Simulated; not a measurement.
# ScHCl: a trial structure relaxed, part 3 of 4

Aim: relax ScHCl from this start, KLiSe type (P4/nmm, No. 129), and see where it ends.

DFT PBE, scalar-relativistic, plane waves, PAW.

## Step 4: Rough relaxation on the coarse mesh (candidate A)

input.yaml reads:

```yaml
crystal:
  lattice:
    - [3.2730080775, 0.0, 0.0]
    - [0.0, 3.2730080775, 0.0]
    - [0.0, 0.0, 9.0121817406]
  atoms:
    - { symbol: Sc, position: [0.5, 0.0, 0.8557177279] }
    - { symbol: Sc, position: [0.0, 0.5, 0.1442822721] }
    - { symbol: H, position: [0.0, 0.0, 0.0] }
    - { symbol: H, position: [0.5, 0.5, 0.0] }
    - { symbol: Cl, position: [0.5, 0.0, 0.2981788839] }
    - { symbol: Cl, position: [0.0, 0.5, 0.7018211161] }
basis:
  ecutwfc: 420
kpoints:
  mp_grid: { grid: [6, 6, 2] }
hamiltonian:
  xc: pbe
scf:
  occupations: { method: gaussian, width: 0.1 }
  lower_state_search: "off"
output:
  forces: true
  stress: true
  eigenvalues: true
relax:
  adjacent_minimum: "off"
  f_tol: 0.04
  max_steps: 70
  cell: { stress_tol: 0.4 }
```

Started as:

```
dft run input.yaml --threads 1 --pin off --max-ram 2560MiB --backend cpu --events-out ev --progress --plain --runs-dir out
```

Standard output:

```text
Warning: RAYON_NUM_THREADS=1 ignored (pool sized by the plan → 1); use --threads N
Engine: dft, aarch64-unknown-linux-gnu
Pseudopotentials: kind: paw
Pseudopotential: Sc, paw, valence charge 11, recommended cutoff 420 eV (normal), Sc.paw
Pseudopotential: H, paw, valence charge 1, recommended cutoff 420 eV (normal), H.paw
Pseudopotential: Cl, paw, valence charge 7, recommended cutoff 420 eV (normal), Cl.paw
Functional definition: PBE
  parameter kappa = 0.804
  parameter beta = 0.06672455060314922
  exchange = pbe_x(kappa = kappa, mu = beta*pi^2/3)
  correlation = pbe_c(beta = beta)
Crystal: 6 atoms, lattice volume = 96.544 Å³
Basis set: ecut = 420 eV, 1911 PW (Γ), exchange–correlation on 48×48×128 points (8 copies of the dense FFT grid, shifted against one another)
Bands: 25, of which v1, the nominal top of the filled ones, is band 19 counted from 1 (18 counted from 0)
Symmetry: 16 space group operations
Space group: P4/nmm (ITA 129), of the structure as read, at distance tolerance 4.6e-5 Å
k-points: 20 of 72
Non-local potential: Sc, projectors of the file, l = 0: 3, l = 1: 2, l = 2: 3, l = 3: 1
Non-local potential: H, projectors of the file, l = 0: 2, l = 1: 1
Non-local potential: Cl, projectors of the file, l = 0: 2, l = 1: 2, l = 2: 2
PAW form: soft (Blöchl's): semilocal exchange-correlation on the pseudo side does not see the compensation charge
PAW one-centre angular grid: Sc, 590 points (default); XC on 64 Gauss nodes
PAW one-centre angular grid: H, 110 points (default); XC on 64 Gauss nodes
PAW one-centre angular grid: Cl, 110 points (default); XC on 64 Gauss nodes
Initial density: superposition of atomic densities (neutral atoms: chi_scale 0, normalization atom), corrected by the library's trained network
Initial wavefunctions: pseudopotential atomic-orbital guess
Functional: x = pbe(κ = 0.804, μ = 0.2195149727645171), c = pbe(β = 0.06672455060314922)
SCF iter   1: F=—  HF=-6469.305369 eV  |F-HF|=—  |Δ(HF+E_count)|=         —  Δρ=5.74e-3  dr2=3.55e-2  ethr=1.77e-3  ⟨swp⟩=5.2  Hψ=2210  notcnv=0
preconditioner: auto → LDOS  [metal: Δε(μ)=0.089 eV  Ē_g=8.932 eV  σ=0.100 eV  W_gap=0.40  n_scr=18 (ndim 8)  ℏωp=17.7 eV  f_vac=0.116  D(μ)=4.84/eV (n_scr^D=48)  β→1.0]
SCF iter   2: F=—  HF=-6469.296900 eV  |F-HF|=—  |Δ(HF+E_count)|=   8.47e-3  Δρ=2.57e-3  dr2=4.56e-3  ethr=9.34e-5  ⟨swp⟩=2.2  Hψ=1008  notcnv=0  defer=17
SCF iter   3: F=—  HF=-6469.296473 eV  |F-HF|=—  |Δ(HF+E_count)|=   4.27e-4  Δρ=8.11e-4  dr2=9.11e-4  ethr=1.20e-5  ⟨swp⟩=2.6  Hψ=839  notcnv=0  defer=17
SCF iter   4: F=—  HF=-6469.296431 eV  |F-HF|=—  |Δ(HF+E_count)|=   4.18e-5  Δρ=2.98e-4  dr2=9.72e-5  ethr=2.40e-6  ⟨swp⟩=2.0  Hψ=652  notcnv=0  defer=17
SCF iter   5: F=—  HF=-6469.296399 eV  |F-HF|=—  |Δ(HF+E_count)|=   3.26e-5  Δρ=6.89e-5  dr2=7.20e-6  ethr=2.56e-7  ⟨swp⟩=2.3  Hψ=740  notcnv=0  defer=17
SCF iter   6: F=—  HF=-6469.296400 eV  |F-HF|=—  |Δ(HF+E_count)|=   1.00e-6  Δρ=1.93e-5  dr2=5.05e-7  ethr=1.89e-8  ⟨swp⟩=2.1  Hψ=688  notcnv=0  defer=17
SCF iter   7: F=-6469.296400 eV  HF=-6469.296400 eV  |F-HF|=4.40e-8  |Δ(HF+E_count)|=   9.95e-8  Δρ=9.46e-6  dr2=9.32e-8  ethr=2.63e-10  ⟨swp⟩=9.0  Hψ=2229  notcnv=0
SCF 1 converged in 7 iterations: F = -6469.296400 eV  dr2 = 9.32e-8
relax step   1: F+E_penalty+E_count = -6469.29639961 eV  Δ(F+E_penalty+E_count) = +0.000e0 eV  max|allowed force component| = 2.400e-1 eV/Å  Δτ_max = 0.0000 Å  P = +0.254 GPa  Ω = 96.544 Å³  (7 SCF iters, dr2 threshold 1.00e-7 eV, accepted)
Crystal: 6 atoms, lattice volume = 96.271 Å³
Initial density: handed on by an earlier stage of this run
Initial wavefunctions: those handed on with the density
iter 1 solved again at ethr=1.82e-4 eV; its pass at ethr=3.10e-3 eV (dr2=6.91e-2 eV) is discarded
SCF iter   1: F=—  HF=-6469.317455 eV  |F-HF|=—  |Δ(HF+E_count)|=         —  Δρ=5.47e-3  dr2=6.88e-2  ethr=1.82e-4  ⟨swp⟩=1.1  Hψ=2430  notcnv=0
preconditioner: auto → LDOS  [metal: Δε(μ)=0.048 eV  Ē_g=8.879 eV  σ=0.100 eV  W_gap=0.27  n_scr=18 (ndim 8)  ℏωp=17.8 eV  f_vac=0.120  D(μ)=4.73/eV (n_scr^D=48)  β→1.0]
SCF iter   2: F=—  HF=-6469.301472 eV  |F-HF|=—  |Δ(HF+E_count)|=   1.60e-2  Δρ=4.04e-3  dr2=1.27e-2  ethr=1.81e-4  ⟨swp⟩=2.0  Hψ=952  notcnv=0
SCF iter   3: F=—  HF=-6469.299795 eV  |F-HF|=—  |Δ(HF+E_count)|=   1.68e-3  Δρ=1.16e-3  dr2=3.58e-3  ethr=3.35e-5  ⟨swp⟩=2.0  Hψ=917  notcnv=0
SCF iter   4: F=—  HF=-6469.299257 eV  |F-HF|=—  |Δ(HF+E_count)|=   5.38e-4  Δρ=3.34e-4  dr2=6.54e-4  ethr=9.41e-6  ⟨swp⟩=2.3  Hψ=790  notcnv=0
SCF iter   5: F=—  HF=-6469.299134 eV  |F-HF|=—  |Δ(HF+E_count)|=   1.23e-4  Δρ=1.13e-4  dr2=4.02e-5  ethr=1.72e-6  ⟨swp⟩=2.0  Hψ=636  notcnv=0
SCF iter   6: F=—  HF=-6469.299066 eV  |F-HF|=—  |Δ(HF+E_count)|=   6.76e-5  Δρ=4.64e-5  dr2=3.43e-6  ethr=1.06e-7  ⟨swp⟩=2.4  Hψ=743  notcnv=0
SCF iter   7: F=-6469.299066 eV  HF=-6469.299066 eV  |F-HF|=1.07e-7  |Δ(HF+E_count)|=   2.21e-7  Δρ=1.75e-5  dr2=2.82e-7  ethr=1.58e-9  ⟨swp⟩=7.8  Hψ=2266  notcnv=0
SCF 2 converged in 7 iterations: F = -6469.299066 eV  dr2 = 2.82e-7
relax step   2: F+E_penalty+E_count = -6469.29906594 eV  Δ(F+E_penalty+E_count) = -2.666e-3 eV  max|allowed force component| = 1.953e-1 eV/Å  Δτ_max = 0.0450 Å  P = +0.781 GPa  Ω = 96.271 Å³  energy of the carried Pulay correction = +8.932e-5 eV  (7 SCF iters, dr2 threshold 6.00e-7 eV, accepted)
Crystal: 6 atoms, lattice volume = 95.599 Å³
Basis set: ecut = 420 eV, 1871 PW (Γ), exchange–correlation on 48×48×128 points (8 copies of the dense FFT grid, shifted against one another)
iter 1 solved again at ethr=1.21e-4 eV; its pass at ethr=3.10e-3 eV (dr2=4.60e-2 eV) is discarded
SCF iter   1: F=—  HF=-6469.309399 eV  |F-HF|=—  |Δ(HF+E_count)|=         —  Δρ=4.72e-3  dr2=4.63e-2  ethr=1.21e-4  ⟨swp⟩=1.0  Hψ=2627  notcnv=0
preconditioner: auto → LDOS  [metal: Δε(μ)=0.027 eV  Ē_g=8.808 eV  σ=0.100 eV  W_gap=0.15  n_scr=18 (ndim 8)  ℏωp=17.8 eV  f_vac=0.102  D(μ)=4.70/eV (n_scr^D=48)  β→1.0]
SCF iter   2: F=—  HF=-6469.302786 eV  |F-HF|=—  |Δ(HF+E_count)|=   6.61e-3  Δρ=4.06e-3  dr2=2.01e-2  ethr=1.21e-4  ⟨swp⟩=2.0  Hψ=922  notcnv=0
SCF iter   3: F=—  HF=-6469.296762 eV  |F-HF|=—  |Δ(HF+E_count)|=   6.02e-3  Δρ=5.59e-4  dr2=8.53e-4  ethr=5.29e-5  ⟨swp⟩=2.1  Hψ=753  notcnv=0
SCF iter   4: F=—  HF=-6469.296711 eV  |F-HF|=—  |Δ(HF+E_count)|=   5.10e-5  Δρ=1.75e-4  dr2=1.01e-4  ethr=2.24e-6  ⟨swp⟩=2.0  Hψ=668  notcnv=0
SCF iter   5: F=—  HF=-6469.296664 eV  |F-HF|=—  |Δ(HF+E_count)|=   4.69e-5  Δρ=5.46e-5  dr2=6.81e-6  ethr=2.67e-7  ⟨swp⟩=2.0  Hψ=678  notcnv=0
SCF iter   6: F=—  HF=-6469.296663 eV  |F-HF|=—  |Δ(HF+E_count)|=   7.45e-7  Δρ=3.11e-5  dr2=7.03e-7  ethr=1.79e-8  ⟨swp⟩=2.0  Hψ=837  notcnv=0
SCF iter   7: F=-6469.296663 eV  HF=-6469.296663 eV  |F-HF|=1.85e-8  |Δ(HF+E_count)|=   2.19e-8  Δρ=8.33e-6  dr2=5.52e-8  ethr=1.58e-9  ⟨swp⟩=5.7  Hψ=2074  notcnv=0
the search or the solves at the SCF's close seem to have found levels that the self-consistency loop had missed (the run counts 1). By its estimate they hold under 1e-12 electrons; where the run keeps them, the occupations were computed again with them
SCF 3 converged in 7 iterations: F = -6469.296663 eV  dr2 = 5.52e-8
relax step   3: F+E_penalty+E_count = -6469.29666330 eV  Δ(F+E_penalty+E_count) = +2.403e-3 eV  max|allowed force component| = 1.235e-1 eV/Å  Δτ_max = 0.0614 Å  P = +0.056 GPa  Ω = 95.599 Å³  energy of the carried Pulay correction = +3.101e-4 eV  (7 SCF iters, dr2 threshold 6.00e-7 eV, rejected (line search))
Crystal: 6 atoms, lattice volume = 97.132 Å³
iter 1 solved again at ethr=1.78e-4 eV; its pass at ethr=3.10e-3 eV (dr2=6.77e-2 eV) is discarded
SCF iter   1: F=—  HF=-6469.320499 eV  |F-HF|=—  |Δ(HF+E_count)|=         —  Δρ=3.67e-3  dr2=6.70e-2  ethr=1.78e-4  ⟨swp⟩=1.1  Hψ=2662  notcnv=0
preconditioner: auto → LDOS  [metal: Δε(μ)=0.033 eV  Ē_g=8.946 eV  σ=0.100 eV  W_gap=0.18  n_scr=18 (ndim 8)  ℏωp=17.7 eV  f_vac=0.120  D(μ)=4.97/eV (n_scr^D=48)  β→1.0]
SCF iter   2: F=—  HF=-6469.310205 eV  |F-HF|=—  |Δ(HF+E_count)|=   1.03e-2  Δρ=3.66e-3  dr2=1.61e-2  ethr=1.76e-4  ⟨swp⟩=2.0  Hψ=712  notcnv=0
SCF iter   3: F=—  HF=-6469.305804 eV  |F-HF|=—  |Δ(HF+E_count)|=   4.40e-3  Δρ=9.75e-4  dr2=5.15e-3  ethr=4.23e-5  ⟨swp⟩=2.0  Hψ=722  notcnv=0
SCF iter   4: F=—  HF=-6469.304930 eV  |F-HF|=—  |Δ(HF+E_count)|=   8.74e-4  Δρ=3.67e-4  dr2=8.34e-4  ethr=1.36e-5  ⟨swp⟩=2.1  Hψ=634  notcnv=0
SCF iter   5: F=—  HF=-6469.304791 eV  |F-HF|=—  |Δ(HF+E_count)|=   1.39e-4  Δρ=1.24e-4  dr2=2.61e-5  ethr=2.19e-6  ⟨swp⟩=2.0  Hψ=665  notcnv=0
SCF iter   6: F=—  HF=-6469.304730 eV  |F-HF|=—  |Δ(HF+E_count)|=   6.14e-5  Δρ=4.18e-5  dr2=1.74e-6  ethr=6.87e-8  ⟨swp⟩=2.1  Hψ=835  notcnv=0
SCF iter   7: F=—  HF=-6469.304729 eV  |F-HF|=—  |Δ(HF+E_count)|=   7.61e-7  Δρ=1.24e-5  dr2=1.10e-7  ethr=4.58e-9  ⟨swp⟩=2.1  Hψ=843  notcnv=0
SCF iter   8: F=—  HF=-6469.304729 eV  |F-HF|=—  |Δ(HF+E_count)|=   8.04e-8  Δρ=4.15e-6  dr2=1.21e-8  ethr=2.90e-10  ⟨swp⟩=2.0  Hψ=710  notcnv=0
SCF iter   9: F=-6469.304729 eV  HF=-6469.304729 eV  |F-HF|=8.44e-10  |Δ(HF+E_count)|=   8.61e-9  Δρ=9.76e-7  dr2=4.81e-10  ethr=1.01e-11  ⟨swp⟩=4.9  Hψ=1780  notcnv=0
SCF 4 converged in 9 iterations: F = -6469.304729 eV  dr2 = 4.81e-10
relax step   4: F+E_penalty+E_count = -6469.30472901 eV  Δ(F+E_penalty+E_count) = -5.663e-3 eV  max|allowed force component| = 1.142e-2 eV/Å  Δτ_max = 0.0211 Å  P = -0.151 GPa  Ω = 97.132 Å³  energy of the carried Pulay correction = -1.916e-4 eV  (9 SCF iters, accepted)
Initial wavefunctions: pseudopotential atomic-orbital guess (no wavefunctions were taken with the density)
iter 1 solved again at ethr=6.14e-9 eV; its pass at ethr=3.10e-3 eV (dr2=2.33e-6 eV) is discarded
SCF iter   1: F=—  HF=-6469.304899 eV  |F-HF|=—  |Δ(HF+E_count)|=         —  Δρ=5.39e-5  dr2=7.63e-8  ethr=6.14e-9  ⟨swp⟩=4.3  Hψ=3813  notcnv=0
preconditioner: auto → LDOS  [metal: Δε(μ)=0.029 eV  Ē_g=8.869 eV  σ=0.100 eV  W_gap=0.16  n_scr=18 (ndim 8)  ℏωp=17.7 eV  f_vac=0.118  D(μ)=5.06/eV (n_scr^D=56)  β→1.0]
SCF iter   2: F=-6469.304935 eV  HF=-6469.304935 eV  |F-HF|=4.23e-9  |Δ(HF+E_count)|=   3.60e-5  Δρ=1.84e-6  dr2=2.49e-9  ethr=1.01e-11  ⟨swp⟩=5.2  Hψ=2618  notcnv=0
SCF 5 converged in 2 iterations: F = -6469.304935 eV  dr2 = 2.49e-9
relax step   5: F+E_penalty+E_count = -6469.30493548 eV  Δ(F+E_penalty+E_count) = -2.065e-4 eV  max|allowed force component| = 1.142e-2 eV/Å  Δτ_max = 0.0000 Å  P = -0.150 GPa  Ω = 97.132 Å³  stress off target by 2.13e-1 GPa  SCF on the basis re-selected at this cell (its energy is not comparable with the rows above)  (2 SCF iters)
basis re-selected at this cell: Δ(F+E_penalty+E_count) = -2.065e-4 eV, ΔP = +0.001 GPa vs the last step (what re-selecting the basis moved, of the pressure what is left beyond the Pulay correction that the steps carried, after the strain that the cell walked since its last selection, with what the two solves' SCF thresholds leave and, on support functions, any second-order correction that the steps lacked; it is no measure of the basis error at this ecutwfc). This SCF's stress stands 2.13e-1 GPa from its target on what of the cell is left free (relax.cell.stress_tol is 4.00e-1 GPa) and its largest allowed force component is 1.14e-2 eV/Å (relax.f_tol is 4.00e-2 eV/Å): within both
SCF converged after 2 iterations
Free energy (F): -6469.304935 eV
Harris-Foulkes:  -6469.304935 eV  (|F-HF|=4.23e-9)
Internal energy: -6469.279638 eV  (E = F + TS)
E sigma→0 (E₀):  -6469.292287 eV
Entropy (-TS):   -0.025298 eV (-4.216 meV/atom)
Fermi energy:    8.220851 eV
--- Per-component energies (eV) ---
  E_band       = -397.107891
  E_kinetic    = 878.306869
  E_local      = -3030.573424  (includes V_loc(G=0)·N_el)
  E_nonlocal   = 226.215190
  E_hartree    = 1143.701771
  E_xc         = -444.261605
  E_vxc        = -530.223777  (∫ρ·V_xc dr)
  E_paw        = -3231.234125  (= ΣΔE_a)
  E_vpaw       = -228.233725  (= ΣTr[D̂ρ^β])
  E_aug_tail   = -0.002247  (compensation charges beyond the density's cutoff)
  E_ewald      = -2011.432067
  E_smearing   = -0.025298  (= −TS)
  E_closure    = 0.000000  (closes the sum)
  Σ components = -6469.304935   (vs F -6469.304935, Δ=0.00e0)
--- Forces (eV/Å), atoms counted from 1 ---
  atom   1  Sc    -0.00000000     0.00000000     0.01142474
  atom   2  Sc    -0.00000000     0.00000000    -0.01142474
  atom   3  H      0.00000000     0.00000000    -0.00000000
  atom   4  H      0.00000000     0.00000000     0.00000000
  atom   5  Cl     0.00000000     0.00000000    -0.00616749
  atom   6  Cl     0.00000000     0.00000000     0.00616749
  max |Σ_I F_I| component: 2.60e-18 eV/Å
--- Stress (GPa, compression-positive) ---
       -0.212981       0.000000       0.000000
        0.000000      -0.212981       0.000000
        0.000000       0.000000      -0.023926
  P = ⅓ Tr σ = -0.1500 GPa (-1.500 kbar)
--- Band table (eV; the first three rows and the last of 20) ---
  k-point 0: bands = ["-42.0121", "-41.9896", "-20.7336", "-20.5947", "-20.5947", "-20.5788", "-20.5562", "-20.5562", "-9.5681", "-9.4884", "-0.3641", "2.0301", "2.7206", "3.6392", "3.6392", "3.6786", "3.6786", "4.2906", "7.4667", "8.2082", "9.4482", "9.5478", "9.5478", "10.3573", "10.6196"]
  k-point 1: bands = ["-42.0121", "-41.9896", "-20.7336", "-20.5947", "-20.5947", "-20.5789", "-20.5562", "-20.5562", "-9.5428", "-9.5144", "-0.2953", "1.5971", "3.2053", "3.6380", "3.6380", "3.6798", "3.6798", "4.2909", "7.4635", "7.9599", "9.4411", "9.5515", "9.5515", "10.3575", "10.5782"]
  k-point 2: bands = ["-42.0053", "-41.9858", "-20.7208", "-20.6665", "-20.6147", "-20.5868", "-20.5673", "-20.5534", "-9.4444", "-9.3779", "-0.0925", "2.1936", "2.5173", "2.7655", "3.1852", "3.6898", "3.7146", "4.1846", "7.8838", "7.9973", "9.3115", "9.3990", "9.5569", "10.2196", "10.4658"]
  k-point 19: bands = ["-41.9591", "-41.9591", "-20.8219", "-20.8219", "-20.7391", "-20.7391", "-20.5830", "-20.5830", "-8.6769", "-8.6769", "1.3699", "1.3699", "1.4426", "1.4426", "2.6707", "2.6707", "2.9290", "2.9290", "8.2417", "8.2417", "9.9709", "9.9709", "10.6826", "10.6826", "11.2770"]
--- Relaxed structure (4 steps of the walk, 3 accepted, 1 SCFs on fresh bases) ---
  F+E_penalty+E_count = -6469.30493548 eV   max|allowed force component| = 1.142e-2 eV/Å   (the final SCF, on the basis selected at the relaxed cell)
  cell:  # Å, volume = 97.1320 Å³
    - [3.2762034729773752, 1.3740826762541262e-34, 0.0]
    - [1.3740826762541262e-34, 3.2762034729773752, 0.0]
    - [0.0, 0.0, 9.049420700852949]
  atoms:
    - { symbol: Sc, position: [0.5, 1.608983102695645e-36, 0.8583751195795857] }
    - { symbol: Sc, position: [-7.661824298550675e-36, 0.5, 0.1416248804204144] }
    - { symbol: H, position: [5.210040523014459e-36, -5.286658765999966e-36, -1.7096237069529082e-34] }
    - { symbol: H, position: [0.5, 0.5, 1.7096237069529082e-34] }
    - { symbol: Cl, position: [0.5, 1.608983102695645e-36, 0.30014141332491345] }
    - { symbol: Cl, position: [-3.064729719420224e-37, 0.5, 0.6998585866750866] }
```

Run time: 18 s. Hardware: 1 thread of Arm Neoverse V2, shared host; peak memory 0.37 GiB.

Step by step:

```csv
step,energy from step 1 (eV/cell),largest force component (eV/Å),pressure (GPa),volume (Å³)
1,0.0000,0.2400,0.25,96.54
2,-0.0027,0.1953,0.78,96.27
3,-0.0003,0.1235,0.06,95.60
4,-0.0083,0.0114,-0.15,97.13
5,-0.0085,0.0114,-0.15,97.13
```

Step 1 is the start. Step 5 repeats the geometry before it on a plane-wave basis chosen anew for that cell, so its energy need not be comparable with the rows above. Step 3 was tried and not accepted.

|  | before | after | change |
| --- | --- | --- | --- |
| a (Å) | 3.273 | 3.276 | +0.1 % |
| b (Å) | 3.273 | 3.276 | +0.1 % |
| c (Å) | 9.012 | 9.049 | +0.4 % |
| volume (Å³/atom) | 16.09 | 16.19 | +0.6 % |
| shortest distance (Å) | 2.090 | 2.080 | -0.5 % |
| space group (0.01 Å) | P4/nmm | P4/nmm | same |

Forces and stress were held to the start's 16 operations: a distortion of lower symmetry was not tested.

(Part 3 of 4 ends here.)
